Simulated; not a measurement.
# SnPt: response to strain, part 2 of 2

Aim: deform SnPt (equal xy, yz and zx engineering shear strains of +2 %) and compute stress, forces and field gradients with LAPW, PAW and all-electron datasets made for the crystal.

DFT PBEsol; a database cell (COD). «Crystal datasets» are all-electron PAW datasets made for this crystal. Earlier steps stand in the parts before.

### 5 Datasets made for this crystal

input.yaml

```yaml
crystal:
  lattice:
    - [4.1014014761, 0.0410140148, 0.0410140148]
    - [-2.0151815594, 3.531410862, 0.0150121713]
    - [0.054405, 0.054405, 5.4405]
  atoms:
    - { symbol: Sn, position: [0.3333333333, 0.6666666667, 0.25] }
    - { symbol: Sn, position: [0.6666666667, 0.3333333333, 0.75] }
    - { symbol: Pt, position: [0.0, 0.0, 0.0] }
    - { symbol: Pt, position: [0.0, 0.0, 0.5] }
kpoints:
  mp_grid: { grid: [9, 9, 6] }
scf:
  occupations: { method: fermi_dirac, width: 0.08 }
hamiltonian:
  xc: pbesol
  pseudopotentials: { kind: all_electron, datasets: crystal }
output:
  forces: true
  stress: true
  eigenvalues: true
  efg: { contact_densities: true }
```

On the command line:

```console
dft run input.yaml --threads 1 --pin off --max-ram 4096MiB --backend cpu --events-out ev --progress --plain --runs-dir out
```

Standard output:

```text
hamiltonian.pseudopotentials.datasets: crystal makes datasets for this crystal and solves the spheres of its atoms anew in each pass: cutoff 280.0 eV, the density's 1120.0 eV; for an error of 0.50 meV an atom under PBE, 2.0 meV for the cell; an energy difference from a run of another recipe may be off by several times the error for the cell, under r2SCAN by more, where some 0.1 meV an atom stays at smaller errors; Sn in spheres of 1.349 Å, 14 of its electrons in bands, 8 on its site; Pt in spheres of 1.349 Å, 10 of its electrons in bands, 8 on its site; only band paths and densities of states list, in semicore columns, the levels of the semicore shells that are solved separately: 4s of Sn, 4p of Sn, 5s of Pt, 5p of Pt
band count auto-derived: 31 (N_el = 48.0; filled up to band 24; 29 by the electrons, moments and atoms)
Sn, Pt: output.efg is read without spin–orbit coupling, which moves field gradients at and beside such atoms by some per cent and up to a factor of two; PAW files take it under magnetization.noncollinear and magnetization.spin_orbit
Engine: dft
Pseudopotentials: kind: all_electron
Pseudopotential: Sn, paw, valence charge 22, recommended cutoff 280 eV (normal), Koelling and Harmon's equation, gaussian nucleus
Pseudopotential: Pt, paw, valence charge 18, recommended cutoff 280 eV (normal), Koelling and Harmon's equation, gaussian nucleus
Functional definition: PBEsol
  exchange = pbesol_x
  correlation = pbesol_c
Crystal: 4 atoms, lattice volume = 79.233 Å³
Basis set: ecut = 280 eV, 865 PW (Γ), exchange–correlation on 48×48×60 points (8 copies of the dense FFT grid, shifted against one another)
Bands: 31, of which v1, the nominal top of the filled ones, is band 24 counted from 1 (23 counted from 0)
Symmetry: 2 space group operations
Space group: P-1 (ITA 2), of the structure as read, at distance tolerance 4.3e-5 Å
k-points: 244 of 486
Non-local potential: Sn, projectors of the file, l = 0: 1, l = 1: 1, l = 2: 2
Non-local potential: Pt, projectors of the file, l = 0: 1, l = 1: 1, l = 2: 2
PAW form: soft (Blöchl's): semilocal exchange-correlation on the pseudo side does not see the compensation charge
PAW one-centre angular grid: Sn, 590 points (default); XC on its mesh's 1857 points in the sphere
PAW one-centre angular grid: Pt, 590 points (default); XC on its mesh's 1809 points in the sphere
Initial density: superposition of atomic densities (neutral atoms: chi_scale 0, normalization atom)
Initial wavefunctions: pseudopotential atomic-orbital guess
Functional: x = pbesol(κ = 0.804, μ = 0.12345679012345678), c = pbesol(β = 0.046)
iter 1 solved again at ethr=8.50e-3 eV; its pass at ethr=1.00e-1 eV (dr2=4.08e0 eV) is discarded
SCF iter   1: F=—  HF=-1337669.514707 eV  |F-HF|=—  |Δ(HF+E_count)|=         —  Δρ=7.33e-2  dr2=4.20e0  ethr=8.50e-3  ⟨swp⟩=2.9  Hψ=38910  notcnv=0
preconditioner: auto → Kerker (q_TF=auto, 2.510 Å⁻¹)  [metal: Δε(μ)=0.002 eV  Ē_g=15.472 eV  σ=0.080 eV  W_gap=0.01  n_scr=22 (ndim 8)  ℏωp=28.9 eV  f_vac=0.000  D(μ)=1.41/eV (n_scr^D=8)]
SCF iter   2: F=—  HF=-1337668.981771 eV  |F-HF|=—  |Δ(HF+E_count)|=   5.33e-1  Δρ=3.65e-2  dr2=9.87e-1  ethr=8.50e-3  ⟨swp⟩=2.0  Hψ=15128  notcnv=0
SCF iter   3: F=—  HF=-1337668.671853 eV  |F-HF|=—  |Δ(HF+E_count)|=   3.10e-1  Δρ=1.01e-2  dr2=1.32e-1  ethr=2.06e-3  ⟨swp⟩=3.1  Hψ=18550  notcnv=0  defer=3
iter 4 solved again at ethr=1.84e-5 eV; its pass at ethr=2.75e-4 eV (dr2=8.81e-3 eV) is discarded
SCF iter   4: F=—  HF=-1337668.694583 eV  |F-HF|=—  |Δ(HF+E_count)|=   2.27e-2  Δρ=2.60e-3  dr2=8.58e-3  ethr=1.84e-5  ⟨swp⟩=2.0  Hψ=36593  notcnv=0  defer=3
SCF iter   5: F=—  HF=-1337668.692221 eV  |F-HF|=—  |Δ(HF+E_count)|=   2.36e-3  Δρ=1.19e-3  dr2=1.41e-3  ethr=1.79e-5  ⟨swp⟩=3.0  Hψ=14241  notcnv=0  defer=1
SCF iter   6: F=—  HF=-1337668.692119 eV  |F-HF|=—  |Δ(HF+E_count)|=   1.02e-4  Δρ=6.28e-4  dr2=5.54e-4  ethr=2.94e-6  ⟨swp⟩=2.0  Hψ=13587  notcnv=0
SCF iter   7: F=—  HF=-1337668.691764 eV  |F-HF|=—  |Δ(HF+E_count)|=   3.56e-4  Δρ=2.91e-4  dr2=6.03e-5  ethr=1.15e-6  ⟨swp⟩=3.0  Hψ=17714  notcnv=0
SCF iter   8: F=—  HF=-1337668.691754 eV  |F-HF|=—  |Δ(HF+E_count)|=   1.02e-5  Δρ=8.84e-5  dr2=6.16e-6  ethr=1.26e-7  ⟨swp⟩=2.0  Hψ=13580  notcnv=0
SCF iter   9: F=—  HF=-1337668.691754 eV  |F-HF|=—  |Δ(HF+E_count)|=   1.73e-7  Δρ=2.43e-5  dr2=6.22e-7  ethr=1.28e-8  ⟨swp⟩=2.9  Hψ=13947  notcnv=0
SCF iter  10: F=-1337668.691754 eV  HF=-1337668.691754 eV  |F-HF|=1.77e-8  |Δ(HF+E_count)|=   1.57e-7  Δρ=5.92e-6  dr2=4.03e-8  ethr=1.29e-9  ⟨swp⟩=3.0  Hψ=14299  notcnv=0
SCF 1 converged in 10 iterations: F = -1337668.691758 eV  dr2 = 4.03e-8
  Residual-converged pass: ⟨swp⟩=3.2  Hψ=18750  notcnv=0  max |occ|·‖R‖ = 6.7e-6 eV (tolerance 6.7e-6 eV)  dr2=4.03e-8  dr2_onsite=1.93e-8  max |Δocc| = 2.6e-9
SCF converged after 10 iterations
Free energy (F): -1337668.691758 eV
Harris-Foulkes:  -1337668.691758 eV  (|F-HF|=1.77e-8)
Internal energy: -1337668.662678 eV  (E = F + TS)
E sigma→0 (E₀):  -1337668.677218 eV
Entropy (-TS):   -0.029081 eV (-7.270 meV/atom)
Past the cutoff: the bands carry plane waves up to 1.75 times it, of which those up to 1.5 times it add -0.000380 eV an atom, each by itself; the spheres take 0.000390 eV an atom off the energy for waves past 1.75 times it
By the cutoff:   a pressure is off by up to 0.009 GPa (1.2 times the spheres' own share and the shells' term, over an atom's volume, and 0.004 GPa: a bound that held against runs at twice the plane waves)
Past the cutoffs: a stress includes 0.0024 GPa for waves and charges beyond them, in addition to the slope of what the spheres take
In the spheres:  the bands' charges fall short by 1.2e-6 e at most (sound up to 1e-3), those of shells solved beside the bands by 5.0e-7 e (sound up to 5e-4)
Fermi energy:    20.404519 eV
--- Per-component energies (eV) ---
  The terms above E_closure are by the made datasets' own strengths, without shells solved beside the bands.
--- Forces (eV/Å), atoms counted from 1 ---
  atom   1  Sn     0.18261009    -0.00364174    -0.01550588
  atom   2  Sn    -0.18261009     0.00364174     0.01550588
  atom   3  Pt     0.00000000     0.00000000     0.00000000
  atom   4  Pt     0.00000000     0.00000000     0.00000000
  max |Σ_I F_I| component: 0.00e0 eV/Å
--- Stress (GPa, compression-positive) ---
        2.163028      -1.276177      -1.357038
       -1.276177       2.112432      -1.355785
       -1.357038      -1.355785       1.100568
  P = ⅓ Tr σ = 1.7920 GPa (17.920 kbar)
  It holds what live shells' own plane waves past their cutoff add
--- PAW observables at the nuclei: V_zz in 10²¹ V/m², potentials from the cell's mean, atoms counted from 1 ---
  atom   1  Sn V_zz =    +7.180779   η = 0.0629   by run symmetry: allowed
            electrostatic potential = -8179.193061 V   contact ρ = 1234463.506226 e/Å³
  atom   2  Sn V_zz =    +7.180779   η = 0.0629   by run symmetry: allowed
            electrostatic potential = -8179.193061 V   contact ρ = 1234463.506226 e/Å³
  atom   3  Pt V_zz =   -16.819401   η = 0.1272   by run symmetry: allowed
            electrostatic potential = -16117.777242 V   contact ρ = 12062267.863050 e/Å³
  atom   4  Pt V_zz =   -16.876072   η = 0.1240   by run symmetry: allowed
            electrostatic potential = -16117.775958 V   contact ρ = 12062268.785039 e/Å³
--- Band table (eV; the first three rows and the last of 244) ---
  k-point 0: bands = ["-1.0675", "-1.0605", "-1.0135", "-1.0114", "-1.0028", "-0.9929", "-0.9920", "-0.9836", "-0.9650", "-0.9615", "8.9565", "13.9588", "14.1883", "14.6793", "15.0242", "15.0271", "16.1946", "16.2628", "17.1499", "17.1861", "18.4830", "18.4844", "21.6803", "22.1379", "22.2891", "24.2124", "25.2270", "25.6972"]
  k-point 1: bands = ["-1.0622", "-1.0559", "-1.0142", "-1.0126", "-1.0015", "-0.9927", "-0.9919", "-0.9844", "-0.9698", "-0.9657", "9.1211", "12.6668", "14.8836", "15.1466", "15.1469", "15.4655", "16.2920", "16.3557", "16.9930", "17.0270", "18.1722", "18.1845", "21.2092", "22.5605", "22.7058", "24.3523", "24.6357", "25.6186"]
  k-point 2: bands = ["-1.0480", "-1.0436", "-1.0179", "-1.0172", "-0.9984", "-0.9922", "-0.9911", "-0.9861", "-0.9806", "-0.9753", "9.6047", "11.4162", "15.4446", "15.4944", "15.5015", "16.3470", "16.5663", "16.5771", "16.5917", "16.6255", "17.5642", "17.5974", "20.7552", "22.8767", "23.4822", "23.6173", "25.2407", "25.3374"]
  k-point 243: bands = ["-1.0621", "-1.0423", "-1.0292", "-1.0090", "-0.9912", "-0.9865", "-0.9777", "-0.9690", "-0.9675", "-0.9589", "11.0737", "12.2964", "14.0787", "15.0999", "15.2692", "15.6647", "16.6154", "16.8978", "17.2614", "17.5233", "17.9819", "18.0461", "18.4148", "19.6373", "19.8210", "22.4075", "23.6513", "23.8889"]
```

It took 87 s on 1 thread of Intel Xeon Platinum 8488C (Sapphire Rapids), shared host; peak memory 2 GiB.

In short: pressure 1.79 GPa; no gap; largest force 0.183 eV/Å; Vzz Sn1 7.18 (η = 0.06), Pt3 -16.82 (η = 0.13), Pt4 -16.88 (η = 0.12) (10²¹ V/m²).

### 6 Stress and forces compared

Stress (GPa, compression positive):

```
          method    xx    yy    zz     yz     xz     xy
            LAPW  2.16  2.11  1.10  -1.36  -1.36  -1.28
             PAW  2.19  2.13  1.12  -1.36  -1.36  -1.28
crystal datasets  2.16  2.11  1.10  -1.36  -1.36  -1.28
```

Forces (eV/Å):

```
atom  LAPW x  LAPW y  LAPW z   PAW x   PAW y   PAW z  crystal datasets x  crystal datasets y  crystal datasets z
 Sn1   0.183  -0.004  -0.015   0.183  -0.004  -0.016               0.183              -0.004              -0.016
 Sn2  -0.183   0.004   0.015  -0.183   0.004   0.016              -0.183               0.004               0.016
 Pt3   0.000   0.000   0.000   0.000   0.000   0.000               0.000               0.000               0.000
 Pt4   0.000   0.000   0.000   0.000   0.000   0.000               0.000               0.000               0.000
```

| method | pressure (GPa) | largest force (eV/Å) | Vzz Sn1 (10²¹ V/m²) | Vzz Pt3 (10²¹ V/m²) | Vzz Pt4 (10²¹ V/m²) | SCF cycles, by the record's count |
| --- | --- | --- | --- | --- | --- | --- |
| LAPW | 1.79 | 0.183 | – | – | – | 7 |
| PAW | 1.81 | 0.184 | 7.07 | -16.45 | -16.51 | 7 |
| crystal datasets | 1.79 | 0.183 | 7.18 | -16.82 | -16.88 | 10 |

### 7 Summary of results

The summary covers parts 1 to 2.

```
                                 quantity                                           value
                                 pressure  LAPW 1.79, PAW 1.81, crystal datasets 1.79 GPa
largest shear or deviatoric stress (LAPW)                                        1.36 GPa
```

The largest part of the stress beyond the pressure is 1.36 GPa in size; the atoms are carried along and not relaxed. No run of the undeformed cell stands beside it, so pressure and stress hold what the given cell had before the change, as far as its symmetry allows. PAW: stress within 0.03 GPa of LAPW, forces within 1 meV/Å. Crystal datasets: stress within 0.01 GPa of LAPW, forces within 1 meV/Å. Spin-orbit coupling is left out, though the cell holds Pt; in elements this heavy it can shift bands and gaps by tenths of an eV.
